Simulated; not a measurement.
# ZrTaS3: a trial structure relaxed

Where does this trial cell of ZrTaS3 go when cell and atoms are let free?

Computed with an electronic-structure code (DFT PBE, scalar-relativistic, plane waves, PAW, unless a step's input says otherwise).

### 1 The system as given

It takes space group Pm-3m (No. 221, cubic). Conventional cell: a = 4.390 Å, b = 4.390 Å, c = 4.390 Å, α = 90.00°, β = 90.00°, γ = 90.00°. Zr (site symmetry m-3m) is surrounded by 12 S at 3.10 Å. Ta (site symmetry m-3m) is surrounded by 6 S at 2.19 Å. S (site symmetry 4/mmm) has 2 Ta at 2.19 Å and 4 Zr at 3.10 Å as nearest neighbours.

Coordinates:

```
Zr Ta S
1.0
     4.38980    0.00000    0.00000
     0.00000    4.38980    0.00000
     0.00000    0.00000    4.38980
Zr Ta S
1 1 3
Direct
  0.50000 0.50000 0.50000
  0.00000 0.00000 0.00000
  0.50000 0.00000 0.00000
  0.00000 0.50000 0.00000
  0.00000 0.00000 0.50000
```

A structure generator made this guess: species swapped into a database cell of CaNiH3 (Pm-3m, No. 221), with Zr on the Ca sites, Ta on the Ni sites and S on the H sites. Its size is a rough estimate.

### 2 A first look at the guess

Input file input.yaml:

```yaml
crystal:
  lattice:
    - [4.38980316, 0.0, 0.0]
    - [0.0, 4.38980316, 0.0]
    - [0.0, 0.0, 4.38980316]
  atoms:
    - { symbol: Zr, position: [0.5, 0.5, 0.5] }
    - { symbol: Ta, position: [0.0, 0.0, 0.0] }
    - { symbol: S, position: [0.5, 0.0, 0.0] }
    - { symbol: S, position: [0.0, 0.5, 0.0] }
    - { symbol: S, position: [0.0, 0.0, 0.5] }
basis:
  ecutwfc: 420
kpoints:
  mp_grid: { grid: [4, 4, 4] }
hamiltonian:
  xc: pbe
scf:
  occupations: { method: gaussian, width: 0.1 }
  lower_state_search: "off"
output:
  forces: true
  stress: true
  eigenvalues: true
```

The run is started by

```bash
dft run input.yaml --threads 1 --pin off --max-ram 2560MiB --backend cpu --events-out ev --progress --plain --runs-dir out
```

The program printed, shortened:

```text
Warning: RAYON_NUM_THREADS=1 ignored (pool sized by the plan → 1); use --threads N
[...]
Pseudopotentials: kind: paw
Pseudopotential: Zr, paw, valence charge 12, recommended cutoff 420 eV (normal), Zr.paw
Pseudopotential: Ta, paw, valence charge 13, recommended cutoff 420 eV (normal), Ta.paw
Pseudopotential: S, paw, valence charge 6, recommended cutoff 420 eV (normal), S.paw
Functional definition: PBE
[...]
Crystal: 5 atoms, lattice volume = 84.593 Å³
Basis set: ecut = 420 eV, 1647 PW (Γ), exchange–correlation on 60×60×60 points (8 copies of the dense FFT grid, shifted against one another)
Bands: 27, of which v1, the nominal top of the filled ones, is band 22 counted from 1 (21 counted from 0)
Symmetry: 48 space group operations
[...]
SCF converged after 8 iterations
Free energy (F): -16821.665048 eV
[...]
E sigma→0 (E₀):  -16821.651949 eV
Entropy (-TS):   -0.026199 eV (-5.240 meV/atom)
Fermi energy:    14.440153 eV
[...]
--- Forces (eV/Å), atoms counted from 1 ---
  atom   1  Zr     0.00000000    -0.00000000     0.00000000
  atom   2  Ta     0.00000000     0.00000000     0.00000000
  atom   3  S     -0.00000000    -0.00000000     0.00000000
  atom   4  S      0.00000000    -0.00000000     0.00000000
  atom   5  S      0.00000000     0.00000000    -0.00000000
[...]
--- Stress (GPa, compression-positive) ---
       36.046608      -0.000000       0.000000
        0.000000      36.046608      -0.000000
        0.000000       0.000000      36.046608
  P = ⅓ Tr σ = 36.0466 GPa (360.466 kbar)
--- Band table (eV; the first three rows and the last of 10) ---
[... band rows left out ...]
[...]
```

Run time: 1 s. Hardware: 1 thread of Intel Xeon Platinum 8488C (Sapphire Rapids), shared host; peak memory 0.41 GiB.

Read-out: pressure 36.0 GPa, largest force 0.00 eV/Å, gap on this mesh none (metal). A guess like this is first relaxed loosely on the coarse mesh.

### 3 Spin check on a coarse mesh

Changes to input.yaml since step 2:

```diff
@@ -7,3 +7,3 @@
     - { symbol: Zr, position: [0.5, 0.5, 0.5] }
-    - { symbol: Ta, position: [0.0, 0.0, 0.0] }
+    - { symbol: Ta, position: [0.0, 0.0, 0.0], spin: 1.0 }
     - { symbol: S, position: [0.5, 0.0, 0.0] }
@@ -24 +24,4 @@
   eigenvalues: true
+  populations: true
+magnetization:
+  spin_polarized: true
```

The run is started by

```bash
dft run input.yaml --threads 1 --pin off --max-ram 2560MiB --backend cpu --events-out ev --progress --plain --runs-dir out
```

The program printed, shortened:

```text
[...]
SCF converged after 17 iterations
Magnetization: -0.0000 μB (21.5000 up, 21.5000 down)
Absolute magnetization: 0.0000 μB (∫|ρ↑−ρ↓|, with the PAW one-centre terms)
Spin contamination: 0.0000 ħ² per cell (⟨S²⟩ above its minimum at these occupations)
[...]
       -0.000000      36.046587       0.000000
        0.000000      -0.000000      36.046587
  P = ⅓ Tr σ = 36.0466 GPa (360.466 kbar)
--- Band table (eV; the first three rows and the last of 20) ---
[... band rows left out ...]
[...]
--- Löwdin populations: 5 sites ---
  site symbol       q [e]    m [muB]
     0     Zr     11.3230    -0.0000
     1     Ta     12.9235    -0.0000
     2      S      6.1375     0.0000
     3      S      6.1375     0.0000
     4      S      6.1375     0.0000
  spilling = 0.007933 (of n_electrons = 43.000000)
```

Wall time 3.5 s (1 thread of Intel Xeon Platinum 8488C (Sapphire Rapids), shared host); peak memory 0.43 GiB.

Site by site:

```
atom  Löwdin electrons
 Zr1             11.32
 Ta2             12.92
  S3              6.14
  S4              6.14
  S5              6.14
```

The Löwdin counts miss 0.34 of the 43 electrons, which the atomic orbitals do not span, so they are no charges.

The same cell is solved with trial moments on Ta. The largest site moment that stays is 0.00 μB and the cell's total 0.00 μB. The workflow keeps spin only above 0.25 μB on a site, so the next run goes without spin.

(Part 1 of 4 ends here.)
